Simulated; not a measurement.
**CHGeSi (doublet): one geometry, many settings**

Aim: run CHGeSi (doublet) at one geometry under a spread of methods and options, and see what each costs and gives.

Method: the settings change from run to run; program: unnamed code, Gaussian basis.

22 further runs of the same task are left out: 10 that didn't finish, 12 set aside as unsound or not needed.

## 1. The geometry

The geometry is a PBE0/def2-TZVP stationary point (not a proven minimum) of the parent state, kept for this charge and spin. No spin-orbit coupling is included. The filled d shell of Ge may be among the frozen orbitals whatever the setting's name suggests; the logs give the count.

4 atoms, charge 0, spin multiplicity 2.

Atoms are counted from 1 here; the program's logs count them from 0.

Bond lengths: C1–Si2 1.776 Å, C1–Ge3 2.080 Å, Si2–Ge3 2.328 Å, Si2–H4 1.496 Å. Angles: Si2–C1–Ge3 73.8°, C1–Si2–Ge3 59.1°, C1–Si2–H4 123.7°, Ge3–Si2–H4 177.2°, C1–Ge3–Si2 47.1°.

## 2. HF/cc-pVDZ

File in.yaml:

```yaml
crystal:
  periodic: [false, false, false]
  atoms:
    - {symbol: C, position_ang: [0.000000, -1.295042, 0.783371]}
    - {symbol: Si, position_ang: [0.000000, 0.307666, 1.547779]}
    - {symbol: Ge, position_ang: [0.000000, 0.087954, -0.769988]}
    - {symbol: H, position_ang: [0.000000, 0.520279, 3.028890]}
basis:
  gaussian: {orbitals: cc-pVDZ}
magnetization: {spin_polarized: true, initial_magnetization: 1}
hamiltonian: {xc: hf}
scf: {lower_state_search: light}
output: {orbitals: {seedname: orbitals}}
```

Command:

```
dft run in.yaml --threads 1 --pin off --events-out ev --progress --plain --max-ram 2393MiB
```

Standard output:

```text
Functional definition: HF
  name "HF"
  cite "Fock, Z. Phys. 61, 126 (1930) doi:10.1007/BF01340294"
  parent pbe
  exchange = exact_x
  correlation = 0
689 factors; integrals over basis functions are off by at most 1.1e-3 eV
mean field evaluation 1: about -65373.7593 eV, gradient 2.0e1 eV
mean field evaluation 2: about -65373.7654 eV, gradient 2.0e1 eV
mean field evaluation 4: about -65376.6776 eV, gradient 2.7e0 eV
mean field evaluation 8: about -65376.9684 eV, gradient 3.7e-1 eV
mean field evaluation 16: about -65377.0143 eV, gradient 7.5e-2 eV
mean field evaluation 32: about -65377.0153 eV, gradient 6.8e-5 eV
mean field evaluation 64: about -65376.9754 eV, gradient 3.1e-1 eV
mean field evaluation 96: about -65373.1146 eV, gradient 9.2e0 eV
mean field evaluation 128: about -65377.0002 eV, gradient 2.3e-1 eV
mean field -65377.01531260 eV, -2402.5609986054 hartree, gradient 5.1e-5 eV, S^2 0.983899; 2 other end points of the search recorded, 0 dependent functions left out
reference -65377.01531260 eV, -2402.5609986054 hartree; 27, 26 occupied and 37, 38 virtual orbitals, 689 factors
Total energy: -65377.01531260 eV, -2402.5609986054 hartree
```

Wall time 4.4 s (1 thread of Arm Neoverse V1, shared host).

From the report: ⟨S²⟩ of the determinant 0.984 (pure doublet: 0.75).

## 3. BCCD/cc-pVDZ

in.yaml, as its differences from that of step 2:

```diff
@@ -9,5 +9,4 @@
   gaussian: {orbitals: cc-pVDZ}
-magnetization: {spin_polarized: true, initial_magnetization: 1}
-hamiltonian: {xc: hf}
-scf: {lower_state_search: light}
-output: {orbitals: {seedname: orbitals}}
+magnetization: {spin_polarized: false, initial_magnetization: 1}
+hamiltonian: {xc: {name: B3LYP}}
+correlation: {method: bccd, electrons: outside_noble_gas, diis_vectors: 2}
```

The command is unchanged.

Standard output, cut to the lines that bear on the results:

```text
Functional definition: B3LYP
  name "B3LYP"
  cite "Stephens, Devlin, Chabalowski & Frisch, J. Phys. Chem. 98, 11623 (1994) doi:10.1021/j100096a001"
  cite "Becke, Phys. Rev. A 38, 3098 (1988) doi:10.1103/PhysRevA.38.3098"
  cite "Lee, Yang & Parr, Phys. Rev. B 37, 785 (1988) doi:10.1103/PhysRevB.37.785"
  cite "Vosko, Wilk & Nusair, Can. J. Phys. 58, 1200 (1980) doi:10.1139/p80-159"
[...]
689 factors; integrals over basis functions are off by at most 1.1e-3 eV
[...]
mean field -65445.43258818 eV, -2405.0752871080 hartree, gradient 1.7e-6 eV, S^2 0.750000; 2 other end points of the search recorded, 0 dependent functions left out
[...]
20 core orbitals not correlated: weight in the atoms' cores, before any rotation towards them, 0.999 or more for the frozen orbitals, at most 0.000 for the correlated occupied ones
reference -65375.99223018 eV, -2402.5234010201 hartree; 7, 6 occupied and 37, 38 virtual orbitals, 689 factors
second order -8.56013807 eV of doubles, -0.46728127 eV of singles
cycle   1  -8.53665313 eV  change    4.8e-1 eV  update   1.4e-1
[...]
cycle  25  -9.07380193 eV  change    1.5e-6 eV  update   1.3e-5
Total energy: -65385.06603211 eV, -2402.8568570905 hartree
```

Wall time 13 s (1 thread of Arm Neoverse V1, shared host).

From the report: correlation -9.0738 eV; largest double amplitude 0.10.

## 4. BCCD on UHF/cc-pVDZ

in.yaml, as its differences from that of step 3:

```diff
@@ -9,4 +9,3 @@
   gaussian: {orbitals: cc-pVDZ}
-magnetization: {spin_polarized: false, initial_magnetization: 1}
-hamiltonian: {xc: {name: B3LYP}}
-correlation: {method: bccd, electrons: outside_noble_gas, diis_vectors: 2}
+magnetization: {spin_polarized: true, initial_magnetization: 1}
+correlation: {method: bccd, electrons: outside_noble_gas}
```

Same command.

Standard output, cut to the lines that bear on the results:

```text
Functional definition: HF
  name "HF"
  cite "Fock, Z. Phys. 61, 126 (1930) doi:10.1007/BF01340294"
  parent pbe
[...]
689 factors; integrals over basis functions are off by at most 1.1e-3 eV
[...]
mean field -65377.01531260 eV, -2402.5609986054 hartree, gradient 3.4e-6 eV, S^2 0.983895; 14 other end points of the search recorded, 0 dependent functions left out
determinant -65377.01531260 eV, -2402.5609986054 hartree, with singles and doubles -65385.34344594 eV, -2402.8670518609 hartree
determinant -65375.46325325 eV, -2402.5039614763 hartree, with singles and doubles -65383.87025533 eV, -2402.8129131042 hartree
determinant -65375.11688159 eV, -2402.4912325528 hartree, with singles and doubles -65383.20887979 eV, -2402.7886080014 hartree
determinant -65375.03844694 eV, -2402.4883501325 hartree, with singles and doubles -65382.62810374 eV, -2402.7672648754 hartree
determinant -65374.89603400 eV, -2402.4831165533 hartree, with singles and doubles -65382.70700393 eV, -2402.7701644039 hartree
determinant -65374.69122118 eV, -2402.4755898210 hartree, with singles and doubles -65382.49676234 eV, -2402.7624381678 hartree
determinant -65374.35098599 eV, -2402.4630864083 hartree, with singles and doubles -65382.20731340 eV, -2402.7518011156 hartree
20 core orbitals not correlated: weight in the atoms' cores, before any rotation towards them, 0.999 or more for the frozen orbitals, at most 0.001 for the correlated occupied ones
reference -65377.01531260 eV, -2402.5609986054 hartree; 7, 6 occupied and 37, 38 virtual orbitals, 689 factors
second order -7.28601370 eV of doubles, -0.00000000 eV of singles
cycle   1  -8.26394843 eV  change    6.4e-2 eV  update   2.9e-2
[...]
cycle  15  -8.28651552 eV  change   -1.0e-5 eV  update   1.3e-5
Total energy: -65385.30182812 eV, -2402.8655224340 hartree
```

Wall time 20 s (1 thread of Arm Neoverse V1, shared host).

From the report: ⟨S²⟩ of the determinant 0.984 (pure doublet: 0.75); correlation -8.2865 eV; largest double amplitude 0.10.

## 5. CCSD(T) on UHF/cc-pVDZ

in.yaml, as its differences from that of step 4:

```diff
@@ -10,2 +10,2 @@
 magnetization: {spin_polarized: true, initial_magnetization: 1}
-correlation: {method: bccd, electrons: outside_noble_gas}
+correlation: {method: ccsd_t, electrons: valence}
```

Launched as before.

Standard output, cut to the lines that bear on the results:

```text
Functional definition: HF
  name "HF"
  cite "Fock, Z. Phys. 61, 126 (1930) doi:10.1007/BF01340294"
  parent pbe
[...]
689 factors; integrals over basis functions are off by at most 1.1e-3 eV
[...]
mean field -65377.01531260 eV, -2402.5609986054 hartree, gradient 3.4e-6 eV, S^2 0.983895; 14 other end points of the search recorded, 0 dependent functions left out
determinant -65377.01531260 eV, -2402.5609986054 hartree, with singles and doubles -65385.82137805 eV, -2402.8846155416 hartree
determinant -65375.46325325 eV, -2402.5039614763 hartree, with singles and doubles -65384.34570007 eV, -2402.8303853763 hartree
determinant -65375.11688159 eV, -2402.4912325528 hartree, with singles and doubles -65383.68764349 eV, -2402.8062022429 hartree
determinant -65375.03844694 eV, -2402.4883501325 hartree, with singles and doubles -65383.10832594 eV, -2402.7849127157 hartree
determinant -65374.89603400 eV, -2402.4831165533 hartree, with singles and doubles -65383.18874072 eV, -2402.7878679044 hartree
determinant -65374.69122118 eV, -2402.4755898210 hartree, with singles and doubles -65382.97757160 eV, -2402.7801075824 hartree
determinant -65374.35098599 eV, -2402.4630864083 hartree, with singles and doubles -65382.68409595 eV, -2402.7693225513 hartree
15 core orbitals not correlated: weight in the atoms' cores, before any rotation towards them, 1.000 or more for the frozen orbitals, at most 0.000 for the correlated occupied ones
reference -65377.01531260 eV, -2402.5609986054 hartree; 12, 11 occupied and 37, 38 virtual orbitals, 689 factors
second order -7.78328508 eV of doubles, -0.00000000 eV of singles
cycle   1  -8.80629318 eV  change   -2.3e-4 eV  update   4.1e-3
[...]
cycle  10  -8.81260132 eV  change   -6.3e-6 eV  update   2.0e-5
perturbative correction -0.54526957 eV, -0.0200382871 hartree
Total energy: -65386.37318349 eV, -2402.9048940177 hartree
```

It took 29 s on 1 thread of Arm Neoverse V1, shared host.

From the report: ⟨S²⟩ of the determinant 0.984 (pure doublet: 0.75); correlation -9.3579 eV; T1 0.040; largest double amplitude 0.09.

## 6. BCCD on ROHF/cc-pVDZ

in.yaml, as its differences from that of step 5:

```diff
@@ -8,4 +8,5 @@
 basis:
-  gaussian: {orbitals: cc-pVDZ}
-magnetization: {spin_polarized: true, initial_magnetization: 1}
-correlation: {method: ccsd_t, electrons: valence}
+  gaussian: {orbitals: cc-pVDZ, fitting: {mean_field: def2-universal-jkfit}}
+magnetization: {spin_polarized: false, initial_magnetization: 1}
+correlation: {method: bccd, electrons: outside_noble_gas}
+output: {forces: true}
```

Launched as before.

Standard output, cut to the lines that bear on the results:

```text
Functional definition: HF
  name "HF"
  cite "Fock, Z. Phys. 61, 126 (1930) doi:10.1007/BF01340294"
  parent pbe
[...]
487 factors; integrals over basis functions are off by at most 3.3e-1 eV
[...]
mean field -65376.76345499 eV, -2402.5517430090 hartree, gradient 1.7e-6 eV, S^2 0.750000; 11 other end points of the search recorded, 0 dependent functions left out
[...]
determinant -65376.76345499 eV, -2402.5517430090 hartree, with singles and doubles -65385.33226062 eV, -2402.8666408080 hartree
determinant -65375.24060073 eV, -2402.4957791470 hartree, with singles and doubles -65383.87452637 eV, -2402.8130700620 hartree
determinant -65375.06242395 eV, -2402.4892312714 hartree, with singles and doubles -65383.20599653 eV, -2402.7885020439 hartree
determinant -65373.77852465 eV, -2402.4420488422 hartree, with singles and doubles -65382.70048263 eV, -2402.7699247504 hartree
[...]
20 core orbitals not correlated: weight in the atoms' cores, before any rotation towards them, 1.000 or more for the frozen orbitals, at most 0.000 for the correlated occupied ones
reference -65376.76345499 eV, -2402.5517430090 hartree; 7, 6 occupied and 37, 38 virtual orbitals, 487 factors
second order -7.68881059 eV of doubles, -0.09022810 eV of singles
cycle   1  -8.52568049 eV  change    4.3e-2 eV  update   2.0e-2
[...]
cycle  19  -8.53631200 eV  change   -5.6e-7 eV  update   5.4e-7
[...]
Total energy: -65385.29976699 eV, -2402.8654466888 hartree
Atom 0 at     0.000000    -1.295042     0.783371 Å, force    -0.000000     1.653365    -1.511298 eV/Å
Atom 1 at     0.000000     0.307666     1.547779 Å, force     0.000000    -0.596303     1.274175 eV/Å
Atom 2 at     0.000000     0.087954    -0.769988 Å, force     0.000000    -1.372818     0.200976 eV/Å
Atom 3 at     0.000000     0.520279     3.028890 Å, force    -0.000000     0.315756     0.036148 eV/Å
Dipole moment:     0.000000     0.350867     0.016885 e Å
```

Wall time 28 s (1 thread of Arm Neoverse V1, shared host).

From the report: correlation -8.5363 eV; largest double amplitude 0.10.

## 7. CASSCF(5,4)/STO-3G

in.yaml, as its differences from that of step 6:

```diff
@@ -8,5 +8,4 @@
 basis:
-  gaussian: {orbitals: cc-pVDZ, fitting: {mean_field: def2-universal-jkfit}}
+  gaussian: {orbitals: STO-3G}
 magnetization: {spin_polarized: false, initial_magnetization: 1}
-correlation: {method: bccd, electrons: outside_noble_gas}
-output: {forces: true}
+correlation: {active_space: {window: {electrons: 5, orbitals: 4}}}
```

Same command.

Standard output:

```text
Functional definition: HF
  name "HF"
  cite "Fock, Z. Phys. 61, 126 (1930) doi:10.1007/BF01340294"
  parent pbe
  exchange = exact_x
  correlation = 0
351 factors; integrals over basis functions are off by at most 3.6e-5 eV
mean field evaluation 1: about -64626.7153 eV, gradient 2.2e1 eV
mean field evaluation 2: about -64626.7379 eV, gradient 2.2e1 eV
mean field evaluation 4: about -64629.3325 eV, gradient 2.8e0 eV
mean field evaluation 8: about -64629.5898 eV, gradient 9.4e-2 eV
mean field evaluation 16: about -64621.1637 eV, gradient 7.2e0 eV
mean field evaluation 32: about -64625.7581 eV, gradient 9.4e0 eV
mean field evaluation 64: about -64628.9466 eV, gradient 7.3e0 eV
mean field evaluation 96: about -64629.4167 eV, gradient 2.0e0 eV
mean field -64629.58938117 eV, -2375.0936022491 hartree, gradient 2.5e-6 eV, S^2 0.750000; 12 other end points of the search recorded, 0 dependent functions left out
reference -64629.58938117 eV, -2375.0936022491 hartree; 27, 26 occupied and 6, 7 virtual orbitals, 351 factors
state -64630.82866589 eV, -2375.1391451224 hartree
Total energy: -64630.82866589 eV, -2375.1391451224 hartree
```

Wall time 3 s (1 thread of Arm Neoverse V1, shared host).

From the report: 24 determinants; active occupations 1.98, 1.86, 1.01, 0.14.

## 8. CCSD(T)/cc-pVDZ

in.yaml, as its differences from that of step 7:

```diff
@@ -8,4 +8,5 @@
 basis:
-  gaussian: {orbitals: STO-3G}
-magnetization: {spin_polarized: false, initial_magnetization: 1}
-correlation: {active_space: {window: {electrons: 5, orbitals: 4}}}
+  gaussian: {orbitals: cc-pVDZ}
+magnetization: {spin_polarized: true, initial_magnetization: 1}
+hamiltonian: {xc: {name: PBE0}}
+correlation: {method: ccsd_t, electrons: valence}
```

Same command.

Standard output, cut to the lines that bear on the results:

```text
Functional definition: PBE0
  name "PBE0"
  cite "Adamo & Barone, J. Chem. Phys. 110, 6158 (1999) doi:10.1063/1.478522"
  cite "Perdew, Burke & Ernzerhof, Phys. Rev. Lett. 77, 3865 (1996) doi:10.1103/PhysRevLett.77.3865"
  parent pbe
[...]
689 factors; integrals over basis functions are off by at most 1.1e-3 eV
[...]
mean field -65432.00890162 eV, -2404.5819757259 hartree, gradient 4.9e-6 eV, S^2 0.767108; 2 other end points of the search recorded, 0 dependent functions left out
15 core orbitals not correlated: weight in the atoms' cores, before any rotation towards them, 1.000 or more for the frozen orbitals, at most 0.000 for the correlated occupied ones
reference -65376.33562979 eV, -2402.5360207229 hartree; 12, 11 occupied and 37, 38 virtual orbitals, 689 factors
second order -8.93360003 eV of doubles, -0.40001212 eV of singles
cycle   1  -8.81917148 eV  change    5.1e-1 eV  update   1.3e-1
[...]
cycle  15  -9.37619533 eV  change    1.1e-5 eV  update   8.7e-6
perturbative correction -0.64144667 eV, -0.0235727303 hartree
Total energy: -65386.35327179 eV, -2402.9041622762 hartree
```

It took 12 s on 1 thread of Arm Neoverse V1, shared host.

From the report: ⟨S²⟩ of the determinant 0.767 (pure doublet: 0.75); correlation -10.0176 eV; T1 0.012; largest double amplitude 0.10. The orbitals are Kohn-Sham ones, so correlation energy and T1 don't compare with those on Hartree-Fock orbitals.

## 9. MP2 on ROHF/6-31G

in.yaml, as its differences from that of step 8:

```diff
@@ -8,5 +8,4 @@
 basis:
-  gaussian: {orbitals: cc-pVDZ}
-magnetization: {spin_polarized: true, initial_magnetization: 1}
-hamiltonian: {xc: {name: PBE0}}
-correlation: {method: ccsd_t, electrons: valence}
+  gaussian: {orbitals: 6-31G}
+magnetization: {spin_polarized: false, initial_magnetization: 1}
+correlation: {method: mp2, electrons: valence}
```

The command is unchanged.

Standard output, cut to the lines that bear on the results:

```text
Functional definition: HF
  name "HF"
  cite "Fock, Z. Phys. 61, 126 (1930) doi:10.1007/BF01340294"
  parent pbe
[...]
549 factors; integrals over basis functions are off by at most 2.3e-4 eV
[...]
mean field -65366.41272911 eV, -2402.1713608488 hartree, gradient 6.3e-6 eV, S^2 0.750000; 9 other end points of the search recorded, 0 dependent functions left out
[...]
15 core orbitals not correlated: weight in the atoms' cores, before any rotation towards them, 1.000 or more for the frozen orbitals, at most 0.000 for the correlated occupied ones
reference -65366.41272911 eV, -2402.1713608488 hartree; 12, 11 occupied and 26, 27 virtual orbitals, 549 factors
second order -9.33938337 eV of doubles, -0.05470387 eV of singles
Total energy: -65375.80681635 eV, -2402.5165871873 hartree
```

It took 5.5 s on 1 thread of Arm Neoverse V1, shared host.

## 10. MP2 on ROHF/6-31G

in.yaml, as its differences from that of step 9:

```diff
@@ -10,2 +10,3 @@
 magnetization: {spin_polarized: false, initial_magnetization: 1}
-correlation: {method: mp2, electrons: valence}
+correlation: {method: mp2, electrons: outside_noble_gas}
+accuracy: high
```

Same command.

Standard output, cut to the lines that bear on the results:

```text
Functional definition: HF
  name "HF"
  cite "Fock, Z. Phys. 61, 126 (1930) doi:10.1007/BF01340294"
  parent pbe
[...]
1032 factors; integrals over basis functions are off by at most 4.7e-9 eV
[...]
mean field -65366.41304008 eV, -2402.1713722767 hartree, gradient 5.9e-8 eV, S^2 0.750000; 9 other end points of the search recorded, 0 dependent functions left out
[...]
20 core orbitals not correlated: weight in the atoms' cores, before any rotation towards them, 0.998 or more for the frozen orbitals, at most 0.001 for the correlated occupied ones
reference -65366.41304008 eV, -2402.1713722767 hartree; 7, 6 occupied and 26, 27 virtual orbitals, 1032 factors
second order -5.04349144 eV of doubles, -0.05466610 eV of singles
Total energy: -65371.51119762 eV, -2402.3587261106 hartree
```

Wall time 9 s (1 thread of Arm Neoverse V1, shared host).

## 11. The runs in one table

| level | correlated | functions | energy (eV) | time |
| --- | --- | --- | --- | --- |
| HF/cc-pVDZ |  | 64 | -65377.0153 | 4.4 s |
| BCCD/cc-pVDZ (on B3LYP orbitals) | outside noble gas | 64 | -65385.0660 | 13 s |
| BCCD on UHF/cc-pVDZ | outside noble gas | 64 | -65385.3018 | 20 s |
| CCSD(T) on UHF/cc-pVDZ | valence | 64 | -65386.3732 | 29 s |
| BCCD on ROHF/cc-pVDZ | outside noble gas | 64 | -65385.2998 | 28 s |
| CASSCF(5,4)/STO-3G |  | 33 | -64630.8287 | 3 s |
| CCSD(T)/cc-pVDZ (on PBE0 orbitals) | valence | 64 | -65386.3533 | 12 s |
| MP2 on ROHF/6-31G | valence | 53 | -65375.8068 | 5.5 s |
| MP2 on ROHF/6-31G | outside noble gas | 53 | -65371.5112 | 9 s |

## 12. Results

| quantity | value |
| --- | --- |
| runs | 9 |
| quickest | CASSCF(5,4)/STO-3G, 3 s |
| slowest | CCSD(T) on UHF/cc-pVDZ, 29 s |

Total energies in different bases, with other cores or another treatment of relativity can't be set against each other. CCSD(T) on UHF/cc-pVDZ took 10 times as long as CASSCF(5,4)/STO-3G; the jobs differ in more than the method.
